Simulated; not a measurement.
# AlCuCl4: gradients and densities at the nuclei

Wanted: quadrupolar parameters for every site of AlCuCl4, with a sense of how robust they are. The cell is a computed entry of the Materials Project. Planned: a single point, then a relaxation, then r2SCAN, then a check of grid.

Program: an electronic-structure code. Level of theory: DFT, PBE, plane-wave PAW, default files, scalar-relativistic, as far as a step names no other. These are calculated values, not measurements.

## Step 1: The structure to begin with

It takes space group P-42c (No. 112, tetragonal). The conventional cell has a = 5.435 Å, b = 5.435 Å, c = 9.977 Å, α = 90.00°, β = 90.00°, γ = 90.00°. Al (site symmetry 222) is surrounded by 4 Cl at 2.15 Å. Around Cu (site symmetry -4) lie 4 Cl at 2.32 Å. Around Cl (site symmetry 1) lie 1 Al at 2.15 Å and 1 Cu at 2.32 Å.

Coordinates:

```cif
data_structure
_symmetry_space_group_name_H-M 'P 1'
_symmetry_Int_Tables_number 1
_cell_length_a 5.4351
_cell_length_b 5.4351
_cell_length_c 9.9769
_cell_angle_alpha 90.000
_cell_angle_beta 90.000
_cell_angle_gamma 90.000
_cell_volume 294.72
loop_
_atom_site_label
_atom_site_type_symbol
_atom_site_fract_x
_atom_site_fract_y
_atom_site_fract_z
_atom_site_occupancy
Al1 Al 0.00000 0.50000 0.25000 1
Al2 Al 0.50000 0.00000 0.75000 1
Cu1 Cu 0.00000 0.00000 0.00000 1
Cu2 Cu 0.00000 0.00000 0.50000 1
Cl1 Cl 0.27170 0.23288 0.87249 1
Cl2 Cl 0.72830 0.76712 0.87249 1
Cl3 Cl 0.23288 0.27170 0.37249 1
Cl4 Cl 0.27170 0.76712 0.62751 1
Cl5 Cl 0.72830 0.23288 0.62751 1
Cl6 Cl 0.23288 0.72830 0.12751 1
Cl7 Cl 0.76712 0.27170 0.12751 1
Cl8 Cl 0.76712 0.72830 0.37249 1
```

## Step 2: Single point at the given positions

Contents of input.yaml:

```yaml
crystal:
  lattice:
    - [5.43511276, 0.0, 0.0]
    - [0.0, 5.43511276, 0.0]
    - [0.0, 0.0, 9.97693899]
  atoms:
    - { symbol: Al, position: [0.0, 0.5, 0.25] }
    - { symbol: Al, position: [0.5, 0.0, 0.75] }
    - { symbol: Cu, position: [0.0, 0.0, 0.0] }
    - { symbol: Cu, position: [0.0, 0.0, 0.5] }
    - { symbol: Cl, position: [0.27170175, 0.23288343, 0.87248764] }
    - { symbol: Cl, position: [0.72829825, 0.76711657, 0.87248764] }
    - { symbol: Cl, position: [0.23288343, 0.27170175, 0.37248764] }
    - { symbol: Cl, position: [0.27170175, 0.76711657, 0.62751236] }
    - { symbol: Cl, position: [0.72829825, 0.23288343, 0.62751236] }
    - { symbol: Cl, position: [0.23288343, 0.72829825, 0.12751236] }
    - { symbol: Cl, position: [0.76711657, 0.27170175, 0.12751236] }
    - { symbol: Cl, position: [0.76711657, 0.72829825, 0.37248764] }
kpoints:
  mp_grid: { grid: [4, 4, 2] }
scf:
  occupations: { method: fermi_dirac, width: 0.02 }
hamiltonian:
  xc: pbe
  pseudopotentials: { kind: paw }
output:
  forces: true
  stress: true
  populations: true
  efg:
    quadrupole_moments_barn: { Al: 0.1466, Cu: -0.22, Cl: -0.08112 }
    contact_densities: true
```

Command:

```console
dft run input.yaml --threads 1 --pin off --max-ram 2560MiB --backend cpu --events-out ev --progress --plain --runs-dir out
```

Output:

```text
Warning: RAYON_NUM_THREADS=1 ignored (pool sized by the plan → 1); use --threads N
Engine: dft, x86_64-unknown-linux-gnu
Pseudopotentials: kind: paw
Pseudopotential: Al, paw, valence charge 3, recommended cutoff 420 eV (normal), Al.paw
Pseudopotential: Cu, paw, valence charge 19, recommended cutoff 420 eV (normal), Cu.paw
Pseudopotential: Cl, paw, valence charge 7, recommended cutoff 420 eV (normal), Cl.paw
Functional definition: PBE
  parameter kappa = 0.804
  parameter beta = 0.06672455060314922
  exchange = pbe_x(kappa = kappa, mu = beta*pi^2/3)
  correlation = pbe_c(beta = beta)
Crystal: 12 atoms, lattice volume = 294.723 Å³
Basis set: ecut = 420 eV, 5701 PW (Γ), exchange–correlation on 80×80×144 points (8 copies of the dense FFT grid, shifted against one another)
Bands: 62, of which v1, the nominal top of the filled ones, is band 50 counted from 1 (49 counted from 0)
Symmetry: 8 space group operations
Space group: P-42c (ITA 112), of the structure as read, at distance tolerance 6.7e-5 Å
k-points: 12 of 32
Non-local potential: Al, projectors of the file, l = 0: 2, l = 1: 2, l = 2: 1
Non-local potential: Cu, projectors of the file, l = 0: 3, l = 1: 2, l = 2: 3, l = 3: 1
Non-local potential: Cl, projectors of the file, l = 0: 2, l = 1: 2, l = 2: 2
PAW form: soft (Blöchl's): semilocal exchange-correlation on the pseudo side does not see the compensation charge
PAW one-centre angular grid: Al, 110 points (default); XC on 64 Gauss nodes
PAW one-centre angular grid: Cu, 590 points (default); XC on 64 Gauss nodes
PAW one-centre angular grid: Cl, 110 points (default); XC on 64 Gauss nodes
Initial density: superposition of atomic densities (neutral atoms: chi_scale 0, normalization atom), corrected by the library's trained network
Initial wavefunctions: pseudopotential atomic-orbital guess
Functional: x = pbe(κ = 0.804, μ = 0.2195149727645171), c = pbe(β = 0.06672455060314922)
SCF iter   1: F=—  HF=-22975.326641 eV  |F-HF|=—  |Δ(HF+E_count)|=         —  Δρ=6.52e-4  dr2=8.21e-4  ethr=1.77e-3  ⟨swp⟩=7.4  Hψ=3297  notcnv=0  defer=10
preconditioner: auto → Resta (q_TF=auto, 2.279 Å⁻¹)  ε∞=4.4  [insulator: Δε(μ)=2.624 eV  Ē_g=10.795 eV  σ=0.020 eV  W_gap=1.00  n_scr=54 (ndim 8)  ℏωp=19.8 eV  f_vac=0.099  D(μ)=0.00/eV (n_scr^D=0)  ε∞_Penn≈4.4]
SCF iter   2: F=—  HF=-22975.327761 eV  |F-HF|=—  |Δ(HF+E_count)|=   1.12e-3  Δρ=6.33e-4  dr2=1.25e-3  ethr=8.21e-7  ⟨swp⟩=3.7  Hψ=2007  notcnv=0  defer=51
SCF iter   3: F=—  HF=-22975.327603 eV  |F-HF|=—  |Δ(HF+E_count)|=   1.58e-4  Δρ=4.26e-4  dr2=4.00e-4  ethr=8.21e-7  ⟨swp⟩=2.0  Hψ=1249  notcnv=0  defer=51
SCF iter   4: F=—  HF=-22975.327624 eV  |F-HF|=—  |Δ(HF+E_count)|=   2.07e-5  Δρ=1.46e-4  dr2=5.41e-5  ethr=4.00e-7  ⟨swp⟩=2.0  Hψ=1249  notcnv=0  defer=51
SCF iter   5: F=—  HF=-22975.327609 eV  |F-HF|=—  |Δ(HF+E_count)|=   1.52e-5  Δρ=9.23e-5  dr2=2.57e-5  ethr=5.41e-8  ⟨swp⟩=3.0  Hψ=1273  notcnv=0  defer=51
SCF iter   6: F=—  HF=-22975.327610 eV  |F-HF|=—  |Δ(HF+E_count)|=   1.83e-6  Δρ=1.35e-5  dr2=9.73e-7  ethr=2.57e-8  ⟨swp⟩=2.0  Hψ=1074  notcnv=0  defer=51
SCF iter   7: F=—  HF=-22975.327611 eV  |F-HF|=—  |Δ(HF+E_count)|=   9.28e-7  Δρ=9.89e-6  dr2=3.46e-7  ethr=9.73e-10  ⟨swp⟩=2.0  Hψ=1079  notcnv=0  defer=51
SCF iter   8: F=—  HF=-22975.327611 eV  |F-HF|=—  |Δ(HF+E_count)|=   3.15e-8  Δρ=6.30e-6  dr2=1.24e-7  ethr=3.46e-10  ⟨swp⟩=2.2  Hψ=939  notcnv=0  defer=51
SCF iter   9: F=-22975.327611 eV  HF=-22975.327611 eV  |F-HF|=1.02e-8  |Δ(HF+E_count)|=   2.38e-8  Δρ=1.85e-6  dr2=1.25e-8  ethr=1.00e-10  ⟨swp⟩=11.8  Hψ=3172  notcnv=0
SCF 1 converged in 9 iterations: F = -22975.327611 eV  dr2 = 1.25e-8
SCF converged after 9 iterations
Free energy (F): -22975.327611 eV
Harris-Foulkes:  -22975.327611 eV  (|F-HF|=1.02e-8)
Internal energy: -22975.327611 eV  (E = F + TS)
E sigma→0 (E₀):  -22975.327611 eV
Fermi energy:    4.862939 eV
--- Per-component energies (eV) ---
  E_band       = -1356.699229
  E_kinetic    = 1941.119109
  E_local      = -16115.079659  (includes V_loc(G=0)·N_el)
  E_nonlocal   = 1063.327768
  E_hartree    = 6977.735443
  E_xc         = -1110.854627
  E_vxc        = -1258.801610  (∫ρ·V_xc dr)
  E_paw        = -9565.775245  (= ΣΔE_a)
  E_vpaw       = -942.746498  (= ΣTr[D̂ρ^β])
  E_aug_tail   = 0.001272  (compensation charges beyond the density's cutoff)
  E_ewald      = -6165.801672
  E_smearing   = -0.000000  (= −TS)
  E_closure    = 0.000000  (closes the sum)
  Σ components = -22975.327611   (vs F -22975.327611, Δ=0.00e0)
--- Forces (eV/Å), atoms counted from 1 ---
  atom   1  Al     0.00000000     0.00000000     0.00000000
  atom   2  Al    -0.00000000     0.00000000     0.00000000
  atom   3  Cu     0.00000000    -0.00000000    -0.00000000
  atom   4  Cu     0.00000000     0.00000000     0.00000000
  atom   5  Cl    -0.07172864     0.13609589     0.06841365
  atom   6  Cl     0.07172864    -0.13609589     0.06841365
  atom   7  Cl     0.13609589    -0.07172864     0.06841365
  atom   8  Cl    -0.07172864    -0.13609589    -0.06841365
  atom   9  Cl     0.07172864     0.13609589    -0.06841365
  atom  10  Cl     0.13609589     0.07172864    -0.06841365
  atom  11  Cl    -0.13609589    -0.07172864    -0.06841365
  atom  12  Cl    -0.13609589     0.07172864     0.06841365
  max |Σ_I F_I| component: 8.33e-17 eV/Å
--- Stress (GPa, compression-positive) ---
        1.733489       0.000000       0.000000
        0.000000       1.733489       0.000000
        0.000000       0.000000       1.704927
  P = ⅓ Tr σ = 1.7240 GPa (17.240 kbar)
--- PAW observables at the nuclei: V_zz in 10²¹ V/m², potentials from the cell's mean, atoms counted from 1 ---
  atom   1  Al V_zz =    -0.114211   η = 0.5338   by run symmetry: allowed   C_q = -0.4049 MHz
            electrostatic potential = -1223.207832 V   contact ρ = 10081.679915 e/Å³
  atom   2  Al V_zz =    -0.114211   η = 0.5338   by run symmetry: allowed   C_q = -0.4049 MHz
            electrostatic potential = -1223.207832 V   contact ρ = 10081.679915 e/Å³
  atom   3  Cu V_zz =    -0.399643   η = 0.0000   by run symmetry: allowed   C_q = +2.1259 MHz
            electrostatic potential = -3751.364555 V   contact ρ = 147535.557708 e/Å³
  atom   4  Cu V_zz =    -0.399643   η = 0.0000   by run symmetry: allowed   C_q = +2.1259 MHz
            electrostatic potential = -3751.364555 V   contact ρ = 147535.557708 e/Å³
  atom   5  Cl V_zz =   +12.004110   η = 0.8308   by run symmetry: allowed   C_q = -23.5457 MHz
            electrostatic potential = -1772.391058 V   contact ρ = 24094.734228 e/Å³
  atom   6  Cl V_zz =   +12.004110   η = 0.8308   by run symmetry: allowed   C_q = -23.5457 MHz
            electrostatic potential = -1772.391058 V   contact ρ = 24094.734228 e/Å³
  atom   7  Cl V_zz =   +12.004110   η = 0.8308   by run symmetry: allowed   C_q = -23.5457 MHz
            electrostatic potential = -1772.391058 V   contact ρ = 24094.734228 e/Å³
  atom   8  Cl V_zz =   +12.004110   η = 0.8308   by run symmetry: allowed   C_q = -23.5457 MHz
            electrostatic potential = -1772.391058 V   contact ρ = 24094.734228 e/Å³
  atom   9  Cl V_zz =   +12.004110   η = 0.8308   by run symmetry: allowed   C_q = -23.5457 MHz
            electrostatic potential = -1772.391058 V   contact ρ = 24094.734228 e/Å³
  atom  10  Cl V_zz =   +12.004110   η = 0.8308   by run symmetry: allowed   C_q = -23.5457 MHz
            electrostatic potential = -1772.391058 V   contact ρ = 24094.734228 e/Å³
  atom  11  Cl V_zz =   +12.004110   η = 0.8308   by run symmetry: allowed   C_q = -23.5457 MHz
            electrostatic potential = -1772.391058 V   contact ρ = 24094.734228 e/Å³
  atom  12  Cl V_zz =   +12.004110   η = 0.8308   by run symmetry: allowed   C_q = -23.5457 MHz
            electrostatic potential = -1772.391058 V   contact ρ = 24094.734228 e/Å³
--- Band table (eV; the first three rows and the last of 12) ---
  k-point 0: bands = ["-106.8440", "-106.8440", "-64.2825", "-64.2825", "-64.2825", "-64.2825", "-64.2510", "-64.2510", "-12.6958", "-12.4295", "-12.1207", "-11.8884", "-11.8884", "-11.8797", "-11.8797", "-11.8134", "-3.2174", "-3.1024", "-1.4705", "-1.4579", "-1.4579", "-1.4418", "-1.4096", "-1.0278", "-1.0278", "-0.8827", "-0.5408", "-0.4772", "-0.2870", "-0.1186", "-0.1151", "-0.1151", "-0.0320", "0.3042", "0.3042", "0.6226", "0.6226", "0.7737", "0.7737", "0.8267", "2.8255", "2.9543", "2.9752", "2.9914", "3.2734", "3.2950", "3.2950", "3.3783", "3.3783", "3.3990", "6.1761", "7.7609", "7.7609", "7.8363", "8.0757", "8.2731", "8.5110", "9.1340", "9.3769", "9.3769", "9.5354", "10.2152"]
  k-point 1: bands = ["-106.8440", "-106.8440", "-64.2825", "-64.2825", "-64.2825", "-64.2825", "-64.2510", "-64.2510", "-12.5949", "-12.5949", "-11.9349", "-11.9349", "-11.8852", "-11.8852", "-11.8829", "-11.8829", "-3.1608", "-3.1608", "-1.5474", "-1.5474", "-1.4367", "-1.4367", "-1.0656", "-1.0656", "-1.0607", "-1.0607", "-0.4265", "-0.4265", "-0.3531", "-0.3531", "-0.1012", "-0.1012", "0.3025", "0.3025", "0.4580", "0.4580", "0.6722", "0.6722", "0.7198", "0.7198", "2.8905", "2.8905", "2.9912", "2.9912", "3.3144", "3.3144", "3.3250", "3.3250", "3.3455", "3.3455", "6.9938", "6.9938", "8.2132", "8.2132", "8.2651", "8.2651", "8.5508", "8.5508", "8.6529", "8.6529", "9.9439", "9.9439"]
  k-point 2: bands = ["-106.8440", "-106.8440", "-64.2825", "-64.2825", "-64.2825", "-64.2825", "-64.2510", "-64.2510", "-12.6200", "-12.4090", "-12.0863", "-11.9558", "-11.9267", "-11.9118", "-11.8756", "-11.8224", "-3.1598", "-3.0567", "-1.8794", "-1.6122", "-1.4016", "-1.3066", "-1.1607", "-1.1558", "-1.0781", "-0.7708", "-0.5168", "-0.4098", "-0.2551", "-0.2477", "-0.2074", "-0.1411", "0.0966", "0.1364", "0.3522", "0.5649", "0.6563", "0.6930", "0.7841", "0.8230", "2.8517", "2.9429", "3.0124", "3.0213", "3.2246", "3.2907", "3.2964", "3.3506", "3.3719", "3.4099", "6.8108", "7.9422", "7.9985", "8.2258", "8.2903", "8.6762", "8.7870", "9.3518", "9.4743", "9.6523", "9.7316", "10.1040"]
  k-point 11: bands = ["-106.8440", "-106.8440", "-64.2825", "-64.2825", "-64.2825", "-64.2825", "-64.2510", "-64.2510", "-12.3579", "-12.3579", "-12.0329", "-12.0329", "-11.9764", "-11.9764", "-11.9397", "-11.9397", "-3.1530", "-3.1530", "-2.2012", "-2.2012", "-1.5264", "-1.5264", "-1.3680", "-1.3680", "-0.7263", "-0.7263", "-0.2720", "-0.2720", "-0.1699", "-0.1699", "-0.1172", "-0.1172", "0.4668", "0.4668", "0.4762", "0.4762", "0.6608", "0.6608", "0.8200", "0.8200", "2.9512", "2.9512", "3.0486", "3.0486", "3.3229", "3.3229", "3.3492", "3.3492", "3.4398", "3.4398", "7.8191", "7.8191", "8.0081", "8.0081", "9.1311", "9.1311", "9.5314", "9.5314", "10.0582", "10.0582", "10.4152", "10.4152"]
--- Löwdin populations: 12 sites ---
  site symbol       q [e]
     0     Al      2.1112
     1     Al      2.1112
     2     Cu     18.3682
     3     Cu     18.3682
     4     Cl      7.2936
     5     Cl      7.2936
     6     Cl      7.2936
     7     Cl      7.2936
     8     Cl      7.2936
     9     Cl      7.2936
    10     Cl      7.2936
    11     Cl      7.2936
  spilling = 0.006926 (of n_electrons = 100.000000)
```

Run time: 12 s. Hardware: 1 thread of an x86-64 CPU, shared host; peak memory 0.68 GiB.

State: gap on the mesh 2.64 eV, largest force 0.168 eV/Å, pressure 1.7 GPa.

Site by site (atoms counted from 1):

| site | atoms | first shell | V_zz (10²¹ V/m²) | η | C_Q (MHz) |
| --- | --- | --- | --- | --- | --- |
| Al | 1, 2 | 4 Cl at 2.15 Å | -0.11 | 0.53 | -0.405 (²⁷Al) |
| Cu | 3, 4 | 4 Cl at 2.32 Å | -0.40 | 0.00 | 2.13 (⁶³Cu) |
| Cl | 5, 6, 7, 8, … | 1 Al at 2.15 Å, 1 Cu at 2.32 Å, angle 111° | 12.00 | 0.83 | -23.5 (³⁵Cl) |

Conventions: |V_zz| ≥ |V_yy| ≥ |V_xx|, η = (V_xx − V_yy)/V_zz, C_Q = eQV_zz/h. Nuclear quadrupole moments: year-2017 set (Pyykkö).

Direction of the V_zz axis (Cartesian unit vector):

```tsv
site	atom	x	y	z
Al	1	0.00	1.00	0.00
Cu	3	0.00	0.00	1.00
Cl	5	0.69	-0.32	-0.65
```

(Part 1 of 4 ends here.)
